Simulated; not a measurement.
# YAl2N3: a trial structure relaxed, part 2 of 3

Where does this trial cell of YAl2N3 go when cell and atoms are let free?

DFT PBE, scalar-relativistic, plane waves, PAW.

## (3) Coarse relaxation

Contents of input.yaml:

```yaml
crystal:
  lattice:
    - [-1.71661083, 1.71661083, 7.28296295]
    - [1.71661083, -1.71661083, 7.28296295]
    - [1.71661083, 1.71661083, -7.28296295]
  atoms:
    - { symbol: "Y", position: [0.0, 0.0, 0.0] }
    - { symbol: Al, position: [0.66666667, 0.66666667, 0.0] }
    - { symbol: Al, position: [0.33333333, 0.33333333, 0.0] }
    - { symbol: "N", position: [0.08333333, 0.58333333, 0.5] }
    - { symbol: "N", position: [0.41666667, 0.91666667, 0.5] }
    - { symbol: "N", position: [0.75, 0.25, 0.5] }
basis:
  ecutwfc: 420
kpoints:
  mp_grid: { grid: [8, 8, 8] }
hamiltonian:
  xc: pbe
scf:
  occupations: { method: gaussian, width: 0.1 }
  lower_state_search: "off"
output:
  forces: true
  stress: true
  eigenvalues: true
relax:
  adjacent_minimum: "off"
  f_tol: 0.04
  max_steps: 70
  cell: { stress_tol: 0.4 }
```

Started as:

```sh
> dft run input.yaml --threads 1 --pin off --max-ram 2560MiB --backend cpu --events-out ev --progress --plain --runs-dir out
```

What it wrote:

```text
Warning: RAYON_NUM_THREADS=1 ignored (pool sized by the plan → 1); use --threads N
basis.fft_grid_basis auto: the FFT boxes are laid along the combinations [[1, 0, 1], [0, 1, 1], [0, 0, 1]] of the cell's own vectors, 3.433, 3.433 and 7.677 Å long. The dense box has 24×24×54 points. Along the cell's own vectors, as sized, it would have 54×54×54, 5.06 times as many. Of the 8 symmetry operations that the crystal satisfies within crystal.symmetry.tolerance (time reversal apart; of a slab, those that keep its plane) the dense box along the cell's own vectors carries 8, and the one as laid loses 6 of those. basis.fft_grid_basis: typed keeps the cell's own vectors: state it where this run's energies or levels are differenced outside the engine with another run's, or held beside a run that keeps those vectors.
Engine: dft, x86_64-unknown-linux-gnu
Pseudopotentials: kind: paw
Pseudopotential: Y, paw, valence charge 11, recommended cutoff 420 eV (normal), Y.paw
Pseudopotential: Al, paw, valence charge 3, recommended cutoff 420 eV (normal), Al.paw
Pseudopotential: N, paw, valence charge 5, recommended cutoff 420 eV (normal), N.paw
Functional definition: PBE
  parameter kappa = 0.804
  parameter beta = 0.06672455060314922
  exchange = pbe_x(kappa = kappa, mu = beta*pi^2/3)
  correlation = pbe_c(beta = beta)
Crystal: 6 atoms, lattice volume = 85.844 Å³
Basis set: ecut = 420 eV, 1657 PW (Γ), FFT grids on a1+a3, a2+a3, a3, exchange–correlation on 48×48×108 points (8 copies of the dense FFT grid, shifted against one another)
Bands: 22, of which v1, the nominal top of the filled ones, is band 16 counted from 1 (15 counted from 0)
Symmetry: 8 space group operations
Space group: I-4m2 (ITA 119), of the structure as read, at distance tolerance 4.4e-5 Å
k-points: 59 of 512 (time reversal used)
Non-local potential: Y, projectors of the file, l = 0: 3, l = 1: 2, l = 2: 2, l = 3: 1
Non-local potential: Al, projectors of the file, l = 0: 2, l = 1: 2, l = 2: 1
Non-local potential: N, projectors of the file, l = 0: 2, l = 1: 2, l = 2: 1
PAW form: soft (Blöchl's): semilocal exchange-correlation on the pseudo side does not see the compensation charge
PAW one-centre angular grid: Y, 590 points (default); XC on 64 Gauss nodes
PAW one-centre angular grid: Al, 110 points (default); XC on 64 Gauss nodes
PAW one-centre angular grid: N, 110 points (default); XC on 64 Gauss nodes
Initial density: superposition of atomic densities (neutral atoms: chi_scale 0, normalization atom), corrected by the library's trained network
Initial wavefunctions: pseudopotential atomic-orbital guess
Functional: x = pbe(κ = 0.804, μ = 0.2195149727645171), c = pbe(β = 0.06672455060314922)
SCF iter   1: F=—  HF=-6081.244967 eV  |F-HF|=—  |Δ(HF+E_count)|=         —  Δρ=2.53e-3  dr2=4.01e-3  ethr=1.77e-3  ⟨swp⟩=6.1  Hψ=6692  notcnv=0
preconditioner: auto → Resta (q_TF=auto, 2.315 Å⁻¹)  ε∞=3.9  [insulator: Δε(μ)=1.525 eV  Ē_g=12.881 eV  σ=0.100 eV  W_gap=1.00  n_scr=20 (ndim 8)  ℏωp=22.0 eV  f_vac=0.000  D(μ)=0.00/eV (n_scr^D=0)  ε∞_Penn≈3.9]
SCF iter   2: F=—  HF=-6081.244870 eV  |F-HF|=—  |Δ(HF+E_count)|=   9.72e-5  Δρ=1.17e-3  dr2=7.93e-4  ethr=1.25e-5  ⟨swp⟩=2.5  Hψ=2698  notcnv=0
SCF iter   3: F=—  HF=-6081.245053 eV  |F-HF|=—  |Δ(HF+E_count)|=   1.84e-4  Δρ=1.92e-4  dr2=2.99e-5  ethr=2.48e-6  ⟨swp⟩=2.0  Hψ=1797  notcnv=0
SCF iter   4: F=—  HF=-6081.245233 eV  |F-HF|=—  |Δ(HF+E_count)|=   1.80e-4  Δρ=4.32e-5  dr2=2.25e-6  ethr=9.33e-8  ⟨swp⟩=2.9  Hψ=2262  notcnv=0
iter 5 did not close the SCF: its close was put off for the readings that it lacked (scf_convergence_deferred on its scf_iter line)
SCF iter   5: F=-6081.245234 eV  HF=-6081.245234 eV  |F-HF|=5.87e-8  |Δ(HF+E_count)|=   8.95e-7  Δρ=9.12e-6  dr2=7.99e-8  ethr=7.04e-9  ⟨swp⟩=2.3  Hψ=1863  notcnv=0
SCF iter   6: F=-6081.245234 eV  HF=-6081.245234 eV  |F-HF|=1.02e-9  |Δ(HF+E_count)|=   6.88e-8  Δρ=2.29e-6  dr2=4.30e-9  ethr=2.50e-10  ⟨swp⟩=6.3  Hψ=5398  notcnv=0
SCF 1 converged in 6 iterations: F = -6081.245234 eV  dr2 = 4.30e-9
relax step   1: F+E_penalty+E_count = -6081.24523418 eV  Δ(F+E_penalty+E_count) = +0.000e0 eV  max|allowed force component| = 4.320e0 eV/Å  Δτ_max = 0.0000 Å  P = -5.245 GPa  Ω = 85.844 Å³  (6 SCF iters, dr2 threshold 1.00e-7 eV, accepted)
Crystal: 6 atoms, lattice volume = 83.918 Å³
Basis set: ecut = 420 eV, 1649 PW (Γ), FFT grids on a1+a3, a2+a3, a3, exchange–correlation on 48×48×108 points (8 copies of the dense FFT grid, shifted against one another)
Initial density: handed on by an earlier stage of this run
Initial wavefunctions: those handed on with the density
iter 1 solved again at ethr=1.83e-3 eV; its pass at ethr=3.10e-3 eV (dr2=5.84e-1 eV) is discarded
SCF iter   1: F=—  HF=-6082.666937 eV  |F-HF|=—  |Δ(HF+E_count)|=         —  Δρ=2.05e-2  dr2=6.06e-1  ethr=1.83e-3  ⟨swp⟩=1.0  Hψ=8184  notcnv=0
preconditioner: auto → Resta (q_TF=auto, 2.323 Å⁻¹)  ε∞=3.9  [insulator: Δε(μ)=1.870 eV  Ē_g=13.108 eV  σ=0.100 eV  W_gap=1.00  n_scr=20 (ndim 8)  ℏωp=22.2 eV  f_vac=0.000  D(μ)=0.00/eV (n_scr^D=0)  ε∞_Penn≈3.9]
SCF iter   2: F=—  HF=-6082.539240 eV  |F-HF|=—  |Δ(HF+E_count)|=   1.28e-1  Δρ=8.06e-3  dr2=5.74e-2  ethr=1.83e-3  ⟨swp⟩=2.4  Hψ=2342  notcnv=0  defer=9
SCF iter   3: F=—  HF=-6082.529692 eV  |F-HF|=—  |Δ(HF+E_count)|=   9.55e-3  Δρ=3.36e-3  dr2=8.95e-3  ethr=1.80e-4  ⟨swp⟩=2.1  Hψ=1962  notcnv=0  defer=14
SCF iter   4: F=—  HF=-6082.528874 eV  |F-HF|=—  |Δ(HF+E_count)|=   8.18e-4  Δρ=1.03e-3  dr2=1.15e-3  ethr=2.80e-5  ⟨swp⟩=2.6  Hψ=1896  notcnv=0  defer=14
SCF iter   5: F=—  HF=-6082.528866 eV  |F-HF|=—  |Δ(HF+E_count)|=   8.12e-6  Δρ=2.74e-4  dr2=6.65e-5  ethr=3.61e-6  ⟨swp⟩=2.0  Hψ=1840  notcnv=0  defer=14
SCF iter   6: F=—  HF=-6082.528891 eV  |F-HF|=—  |Δ(HF+E_count)|=   2.52e-5  Δρ=1.37e-4  dr2=1.56e-5  ethr=2.08e-7  ⟨swp⟩=2.0  Hψ=1902  notcnv=0  defer=14
SCF iter   7: F=—  HF=-6082.528891 eV  |F-HF|=—  |Δ(HF+E_count)|=   9.03e-8  Δρ=3.40e-5  dr2=1.00e-6  ethr=4.88e-8  ⟨swp⟩=2.1  Hψ=1754  notcnv=0  defer=14
SCF iter   8: F=-6082.528891 eV  HF=-6082.528891 eV  |F-HF|=1.08e-8  |Δ(HF+E_count)|=   2.16e-7  Δρ=4.68e-6  dr2=1.96e-8  ethr=1.87e-9  ⟨swp⟩=7.3  Hψ=5600  notcnv=0
SCF 2 converged in 8 iterations: F = -6082.528891 eV  dr2 = 1.96e-8
relax step   2: F+E_penalty+E_count = -6082.52889101 eV  Δ(F+E_penalty+E_count) = -1.284e0 eV  max|allowed force component| = 1.393e0 eV/Å  Δτ_max = 0.1944 Å  P = -8.504 GPa  Ω = 83.918 Å³  energy of the carried Pulay correction = +3.739e-3 eV  (8 SCF iters, dr2 threshold 6.00e-7 eV, accepted)
Crystal: 6 atoms, lattice volume = 76.020 Å³
Basis set: ecut = 420 eV, 1523 PW (Γ), FFT grids on a1+a3, a2+a3, a3, exchange–correlation on 48×48×108 points (8 copies of the dense FFT grid, shifted against one another)
iter 1 solved again at ethr=1.74e-3 eV; its pass at ethr=3.10e-3 eV (dr2=5.58e-1 eV) is discarded
SCF iter   1: F=—  HF=-6082.979327 eV  |F-HF|=—  |Δ(HF+E_count)|=         —  Δρ=2.41e-2  dr2=5.62e-1  ethr=1.74e-3  ⟨swp⟩=1.0  Hψ=8387  notcnv=0
preconditioner: auto → Resta (q_TF=auto, 2.362 Å⁻¹)  ε∞=4.0  [insulator: Δε(μ)=1.934 eV  Ē_g=13.560 eV  σ=0.100 eV  W_gap=1.00  n_scr=20 (ndim 8)  ℏωp=23.3 eV  f_vac=0.000  D(μ)=0.00/eV (n_scr^D=0)  ε∞_Penn≈4.0]
SCF iter   2: F=—  HF=-6082.854612 eV  |F-HF|=—  |Δ(HF+E_count)|=   1.25e-1  Δρ=7.32e-3  dr2=2.67e-2  ethr=1.74e-3  ⟨swp⟩=2.2  Hψ=2279  notcnv=0  defer=1
SCF iter   3: F=—  HF=-6082.851917 eV  |F-HF|=—  |Δ(HF+E_count)|=   2.70e-3  Δρ=3.75e-3  dr2=9.01e-3  ethr=8.34e-5  ⟨swp⟩=2.5  Hψ=1988  notcnv=0  defer=1
SCF iter   4: F=—  HF=-6082.852623 eV  |F-HF|=—  |Δ(HF+E_count)|=   7.07e-4  Δρ=2.53e-3  dr2=4.10e-3  ethr=2.81e-5  ⟨swp⟩=2.4  Hψ=1769  notcnv=0  defer=1
SCF iter   5: F=—  HF=-6082.852132 eV  |F-HF|=—  |Δ(HF+E_count)|=   4.91e-4  Δρ=5.25e-4  dr2=1.93e-4  ethr=1.28e-5  ⟨swp⟩=2.2  Hψ=1898  notcnv=0  defer=1
SCF iter   6: F=—  HF=-6082.852200 eV  |F-HF|=—  |Δ(HF+E_count)|=   6.78e-5  Δρ=8.59e-5  dr2=6.16e-6  ethr=6.02e-7  ⟨swp⟩=2.6  Hψ=2049  notcnv=0  defer=1
SCF iter   7: F=-6082.852204 eV  HF=-6082.852204 eV  |F-HF|=8.34e-8  |Δ(HF+E_count)|=   3.66e-6  Δρ=1.33e-5  dr2=1.30e-7  ethr=1.87e-9  ⟨swp⟩=5.3  Hψ=6336  notcnv=0
SCF 3 converged in 7 iterations: F = -6082.852204 eV  dr2 = 1.30e-7
relax step   3: F+E_penalty+E_count = -6082.85220374 eV  Δ(F+E_penalty+E_count) = -3.233e-1 eV  max|allowed force component| = 5.650e-1 eV/Å  Δτ_max = 0.1456 Å  P = +3.196 GPa  Ω = 76.020 Å³  energy of the carried Pulay correction = +2.000e-2 eV  (7 SCF iters, dr2 threshold 6.00e-7 eV, accepted)
Crystal: 6 atoms, lattice volume = 77.588 Å³
Basis set: ecut = 420 eV, 1531 PW (Γ), FFT grids on a1+a3, a2+a3, a3, exchange–correlation on 48×48×108 points (8 copies of the dense FFT grid, shifted against one another)
iter 1 solved again at ethr=9.97e-5 eV; its pass at ethr=3.10e-3 eV (dr2=3.19e-2 eV) is discarded
SCF iter   1: F=—  HF=-6082.915886 eV  |F-HF|=—  |Δ(HF+E_count)|=         —  Δρ=6.14e-3  dr2=3.21e-2  ethr=9.97e-5  ⟨swp⟩=1.0  Hψ=8877  notcnv=0
preconditioner: auto → Resta (q_TF=auto, 2.354 Å⁻¹)  ε∞=4.0  [insulator: Δε(μ)=1.770 eV  Ē_g=13.317 eV  σ=0.100 eV  W_gap=1.00  n_scr=20 (ndim 8)  ℏωp=23.1 eV  f_vac=0.000  D(μ)=0.00/eV (n_scr^D=0)  ε∞_Penn≈4.0]
SCF iter   2: F=—  HF=-6082.910192 eV  |F-HF|=—  |Δ(HF+E_count)|=   5.69e-3  Δρ=2.15e-3  dr2=2.64e-3  ethr=9.97e-5  ⟨swp⟩=2.0  Hψ=1944  notcnv=0
SCF iter   3: F=—  HF=-6082.910329 eV  |F-HF|=—  |Δ(HF+E_count)|=   1.37e-4  Δρ=1.21e-3  dr2=9.34e-4  ethr=8.24e-6  ⟨swp⟩=1.3  Hψ=1422  notcnv=0
SCF iter   4: F=—  HF=-6082.910572 eV  |F-HF|=—  |Δ(HF+E_count)|=   2.43e-4  Δρ=1.96e-4  dr2=3.12e-5  ethr=2.92e-6  ⟨swp⟩=2.7  Hψ=2086  notcnv=0
SCF iter   5: F=—  HF=-6082.910577 eV  |F-HF|=—  |Δ(HF+E_count)|=   5.10e-6  Δρ=1.29e-4  dr2=1.25e-5  ethr=9.76e-8  ⟨swp⟩=2.0  Hψ=1943  notcnv=0
SCF iter   6: F=-6082.910576 eV  HF=-6082.910576 eV  |F-HF|=1.81e-7  |Δ(HF+E_count)|=   1.42e-6  Δρ=2.23e-5  dr2=3.22e-7  ethr=1.87e-9  ⟨swp⟩=4.1  Hψ=5815  notcnv=0
SCF 4 converged in 6 iterations: F = -6082.910576 eV  dr2 = 3.22e-7
relax step   4: F+E_penalty+E_count = -6082.91057604 eV  Δ(F+E_penalty+E_count) = -5.837e-2 eV  max|allowed force component| = 2.040e-1 eV/Å  Δτ_max = 0.0285 Å  P = +0.350 GPa  Ω = 77.588 Å³  energy of the carried Pulay correction = +1.665e-2 eV  (6 SCF iters, dr2 threshold 6.00e-7 eV, accepted)
Crystal: 6 atoms, lattice volume = 77.737 Å³
iter 1 solved again at ethr=2.47e-6 eV; its pass at ethr=3.10e-3 eV (dr2=7.92e-4 eV) is discarded
SCF iter   1: F=—  HF=-6082.912677 eV  |F-HF|=—  |Δ(HF+E_count)|=         —  Δρ=1.08e-3  dr2=8.13e-4  ethr=2.47e-6  ⟨swp⟩=2.0  Hψ=7796  notcnv=0
preconditioner: auto → Resta (q_TF=auto, 2.353 Å⁻¹)  ε∞=4.0  [insulator: Δε(μ)=1.793 eV  Ē_g=13.338 eV  σ=0.100 eV  W_gap=1.00  n_scr=20 (ndim 8)  ℏωp=23.1 eV  f_vac=0.000  D(μ)=0.00/eV (n_scr^D=0)  ε∞_Penn≈4.0]
SCF iter   2: F=—  HF=-6082.912547 eV  |F-HF|=—  |Δ(HF+E_count)|=   1.30e-4  Δρ=3.59e-4  dr2=9.58e-5  ethr=2.47e-6  ⟨swp⟩=2.0  Hψ=1912  notcnv=0
SCF iter   3: F=—  HF=-6082.912551 eV  |F-HF|=—  |Δ(HF+E_count)|=   4.26e-6  Δρ=2.09e-4  dr2=2.94e-5  ethr=2.99e-7  ⟨swp⟩=2.3  Hψ=1648  notcnv=0
SCF iter   4: F=—  HF=-6082.912554 eV  |F-HF|=—  |Δ(HF+E_count)|=   2.98e-6  Δρ=7.50e-5  dr2=3.80e-6  ethr=9.20e-8  ⟨swp⟩=2.0  Hψ=1947  notcnv=0
SCF iter   5: F=-6082.912554 eV  HF=-6082.912555 eV  |F-HF|=4.75e-8  |Δ(HF+E_count)|=   3.35e-7  Δρ=1.55e-5  dr2=2.03e-7  ethr=1.87e-9  ⟨swp⟩=2.9  Hψ=4900  notcnv=0
SCF 5 converged in 5 iterations: F = -6082.912554 eV  dr2 = 2.03e-7
relax step   5: F+E_penalty+E_count = -6082.91255449 eV  Δ(F+E_penalty+E_count) = -1.978e-3 eV  max|allowed force component| = 2.308e-2 eV/Å  Δτ_max = 0.0097 Å  P = +0.024 GPa  Ω = 77.737 Å³  energy of the carried Pulay correction = +1.633e-2 eV  (5 SCF iters, dr2 threshold 6.00e-7 eV, accepted)
Basis set: ecut = 420 eV, 1531 PW (Γ), FFT grids on a1+a3, a2+a3, a3, exchange–correlation on 48×48×100 points (8 copies of the dense FFT grid, shifted against one another)
Initial wavefunctions: pseudopotential atomic-orbital guess (no wavefunctions were taken with the density)
iter 1 solved again at ethr=7.89e-8 eV; its pass at ethr=3.10e-3 eV (dr2=2.53e-5 eV) is discarded
SCF iter   1: F=—  HF=-6082.901791 eV  |F-HF|=—  |Δ(HF+E_count)|=         —  Δρ=3.58e-4  dr2=1.47e-5  ethr=7.89e-8  ⟨swp⟩=3.0  Hψ=10317  notcnv=0
preconditioner: auto → Resta (q_TF=auto, 2.353 Å⁻¹)  ε∞=4.0  [insulator: Δε(μ)=1.797 eV  Ē_g=13.339 eV  σ=0.100 eV  W_gap=1.00  n_scr=20 (ndim 8)  ℏωp=23.1 eV  f_vac=0.000  D(μ)=0.00/eV (n_scr^D=0)  ε∞_Penn≈4.0]
SCF iter   2: F=—  HF=-6082.901734 eV  |F-HF|=—  |Δ(HF+E_count)|=   5.70e-5  Δρ=1.78e-4  dr2=3.67e-6  ethr=4.60e-8  ⟨swp⟩=2.0  Hψ=1993  notcnv=0
SCF iter   3: F=—  HF=-6082.901746 eV  |F-HF|=—  |Δ(HF+E_count)|=   1.17e-5  Δρ=6.34e-5  dr2=4.34e-7  ethr=1.15e-8  ⟨swp⟩=2.0  Hψ=1829  notcnv=0
SCF iter   4: F=—  HF=-6082.901748 eV  |F-HF|=—  |Δ(HF+E_count)|=   1.83e-6  Δρ=6.19e-6  dr2=2.33e-8  ethr=1.36e-9  ⟨swp⟩=2.0  Hψ=2006  notcnv=0
SCF iter   5: F=-6082.901748 eV  HF=-6082.901748 eV  |F-HF|=8.46e-10  |Δ(HF+E_count)|=   1.42e-9  Δρ=2.29e-6  dr2=2.39e-9  ethr=1.20e-11  ⟨swp⟩=5.2  Hψ=4832  notcnv=0
SCF 6 converged in 5 iterations: F = -6082.901748 eV  dr2 = 2.39e-9
relax step   6: F+E_penalty+E_count = -6082.90174772 eV  Δ(F+E_penalty+E_count) = +1.081e-2 eV  max|allowed force component| = 2.287e-2 eV/Å  Δτ_max = 0.0000 Å  P = -0.202 GPa  Ω = 77.737 Å³  stress off target by 2.20e-1 GPa  SCF on the basis re-selected at this cell (its energy is not comparable with the rows above)  (5 SCF iters)
basis re-selected at this cell: Δ(F+E_penalty+E_count) = +1.081e-2 eV, ΔP = -0.226 GPa vs the last step (what re-selecting the basis moved, of the pressure what is left beyond the Pulay correction that the steps carried, after the strain that the cell walked since its last selection, with what the two solves' SCF thresholds leave and, on support functions, any second-order correction that the steps lacked; it is no measure of the basis error at this ecutwfc). The dense FFT grid was sized anew with the basis: this SCF ran on 24×24×50 points, the steps before it on 24×24×54, so part of this shift can come from that change (see relax.cell in the input reference). This SCF's stress stands 2.20e-1 GPa from its target on what of the cell is left free (relax.cell.stress_tol is 4.00e-1 GPa) and its largest allowed force component is 2.29e-2 eV/Å (relax.f_tol is 4.00e-2 eV/Å): within both
SCF converged after 5 iterations
Free energy (F): -6082.901748 eV
Harris-Foulkes:  -6082.901748 eV  (|F-HF|=8.46e-10)
Internal energy: -6082.901748 eV  (E = F + TS)
E sigma→0 (E₀):  -6082.901748 eV
Fermi energy:    9.006351 eV
--- Per-component energies (eV) ---
  E_band       = -60.314407
  E_kinetic    = 753.758527
  E_local      = -1319.967037  (includes V_loc(G=0)·N_el)
  E_nonlocal   = 205.574202
  E_hartree    = 455.402128
  E_xc         = -437.962829
  E_vxc        = -492.585578  (∫ρ·V_xc dr)
  E_paw        = -4141.921000  (= ΣΔE_a)
  E_vpaw       = -117.899079  (= ΣTr[D̂ρ^β])
  E_aug_tail   = 0.000289  (compensation charges beyond the density's cutoff)
  E_ewald      = -1597.786027
  E_smearing   = -0.000000  (= −TS)
  E_closure    = 0.000000  (closes the sum)
  Σ components = -6082.901748   (vs F -6082.901748, Δ=0.00e0)
--- Forces (eV/Å), atoms counted from 1 ---
  atom   1  Y     -0.00000000     0.00000000    -0.00000000
  atom   2  Al     0.00000000     0.00000000    -0.00749823
  atom   3  Al    -0.00000000    -0.00000000     0.00749823
  atom   4  N      0.00000000     0.00000000     0.02287429
  atom   5  N      0.00000000     0.00000000    -0.02287429
  atom   6  N      0.00000000     0.00000000    -0.00000000
  max |Σ_I F_I| component: 1.73e-17 eV/Å
--- Stress (GPa, compression-positive) ---
       -0.192701       0.000000       0.000000
        0.000000      -0.192701       0.000000
        0.000000       0.000000      -0.220025
  P = ⅓ Tr σ = -0.2018 GPa (-2.018 kbar)
--- Band table (eV; the first three rows and the last of 59) ---
  k-point 0: bands = ["-32.1617", "-12.5362", "-12.1033", "-12.1033", "-6.2410", "-4.1674", "-4.0814", "4.1900", "4.9633", "5.6419", "5.6419", "6.9801", "6.9801", "7.2169", "7.5331", "7.5331", "9.9319", "11.0180", "11.5842", "13.4967", "15.1348", "15.5187"]
  k-point 1: bands = ["-32.1424", "-12.5008", "-12.2401", "-12.1927", "-5.9974", "-4.1081", "-4.0359", "4.2211", "4.5359", "5.2523", "5.7177", "6.4897", "6.5305", "7.1722", "7.1933", "7.9033", "10.8941", "11.4653", "12.4623", "13.6641", "14.2990", "15.8075"]
  k-point 2: bands = ["-32.0958", "-12.5592", "-12.5289", "-12.2554", "-5.3851", "-4.0143", "-3.9188", "3.9501", "4.0738", "4.6290", "4.8607", "6.1749", "6.3783", "7.0537", "7.1444", "8.1036", "11.6812", "11.9320", "12.4734", "14.0270", "14.7225", "16.4992"]
  k-point 58: bands = ["-32.1617", "-12.5395", "-12.1033", "-12.1033", "-6.0188", "-4.9344", "-3.5307", "4.2721", "5.3319", "5.8564", "5.8564", "6.3761", "6.4375", "6.4375", "7.8847", "7.8847", "9.9014", "11.1619", "12.7522", "13.0510", "15.1369", "15.5621"]
--- Relaxed structure (5 steps of the walk, 5 accepted, 1 SCFs on fresh bases) ---
  F+E_penalty+E_count = -6082.90174772 eV   max|allowed force component| = 2.287e-2 eV/Å   (the final SCF, on the basis selected at the relaxed cell)
  cell:  # Å, volume = 77.7372 Å³
    - [-1.6629923648353577, 1.6629923648353577, 7.027294282170408]
    - [1.6629923648353577, -1.6629923648353577, 7.027294282170408]
    - [1.6629923648353577, 1.6629923648353577, -7.027294282170408]
  atoms:
    - { symbol: Y, position: [3.1758566541049456e-19, 3.175856654104997e-19, 2.5501454931956388e-33] }
    - { symbol: Al, position: [0.678109592640299, 0.678109592640299, -6.1777040309745166e-18] }
    - { symbol: Al, position: [0.3218904073597007, 0.3218904073597007, -9.45363675082767e-19] }
    - { symbol: N, position: [0.10477427200083256, 0.6047742720008324, 0.5] }
    - { symbol: N, position: [0.39522572799916744, 0.8952257279991674, 0.4999999999999999] }
    - { symbol: N, position: [0.7499999999999999, 0.24999999999999997, 0.5] }
```

Wall time 2.3 min (1 thread of Intel Xeon at 2.50GHz (Skylake/Cascade Lake), shared host); peak memory 0.41 GiB.

Step by step:

```
step  E - E(step 1) (eV/cell)  largest force component (eV/Å)  pressure (GPa)  volume (Å³)
   1                   0.0000                          4.3199           -5.25        85.84
   2                  -1.2837                          1.3934           -8.50        83.92
   3                  -1.6070                          0.5650            3.20        76.02
   4                  -1.6653                          0.2040            0.35        77.59
   5                  -1.6673                          0.0231            0.02        77.74
   6                  -1.6565                          0.0229           -0.20        77.74
```

Step 1 is the start. Step 6 repeats the geometry before it on a plane-wave basis chosen anew for that cell, so its energy need not be comparable with the rows above.

Lengths and angles in the start's conventional setting:

|  | before | after | change |
| --- | --- | --- | --- |
| a (Å) | 3.433 | 3.326 | -3.1 % |
| b (Å) | 3.433 | 3.326 | -3.1 % |
| c (Å) | 14.566 | 14.055 | -3.5 % |
| volume (Å³/atom) | 14.31 | 12.96 | -9.4 % |
| shortest distance (Å) | 2.102 | 1.946 | -7.4 % |
| space group (0.01 Å) | I-4m2 | I-4m2 | same |

Forces and stress were held to the start's 8 operations: a distortion of lower symmetry was not tested.

(Continued in part 3 of 3.)
